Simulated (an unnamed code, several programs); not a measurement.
CsCd₄As₃ (from a published structure), relaxed with r2SCAN in the unnamed code (plane waves, PAW): space group P4/mmm (No. 123), tetragonal; conventional cell a = 4.533 Å, c = 10.957 Å, 28.15 Å³ an atom. Cs has 8 As at 3.90 Å; Cd has 4 As at 2.71–2.88 Å; As has 4 Cd at 2.71 Å and 4 Cs at 3.90 Å; As has 8 Cd at 2.88 Å. The cell was then scaled with its shape and fractional coordinates held, which makes it stiffer than a relaxed compression. Spin-unpolarised calculation; the starting structure is a published one, and the numbers are computed.

```tsv
V (Å³/atom)	E (meV/atom)
26.457	16.87
28.146	0.00
28.990	3.53
29.834	13.41
```

(1) Pass a cubic E = c₀ + c₁u + c₂u² + c₃u³, with u = V − 28.357 Å³, through these points.

(2) Where is the minimum, and what bulk modulus follows?

(3) Predict the energy and the pressure at the withheld volume, 27.301 Å³.

Results:

(1) c₀ = 0.22, c₁ = +2.137, c₂ = 5.097, c₃ = -0.3368 (meV and Å³).

(2) dE/du = 0 at u = -0.205, so V₀ = 28.15 Å³. B = V₀ d²E/dV² = 28.15 × (2c₂ + 6c₃u) = 28.15 × 10.608 = 299 meV/Å³, and 1 meV/Å³ is 0.16022 GPa: 48 GPa. A third-order Birch-Murnaghan fit to all five points gives 28.15 Å³ and 47 GPa.

(3) With u = -1.056: E ≈ 4.04 meV and P = −dE/dV ≈ +1.56 GPa. The run gives 3.98 meV and, from its stress, +1.55 GPa.

Cost: 5 of the runs behind this (r2SCAN single point; inputs of 8 atoms) took 23 to 26 s of wall time each (median 24 s), on 2 threads of Arm Neoverse V1. Launch command: `dft run input.yaml --threads 2 --pin off --max-ram 3686MiB --backend cpu --events-out ev --progress --plain --runs-dir out`. The hosts were shared, so the times are rough. The unnamed code was a development build.
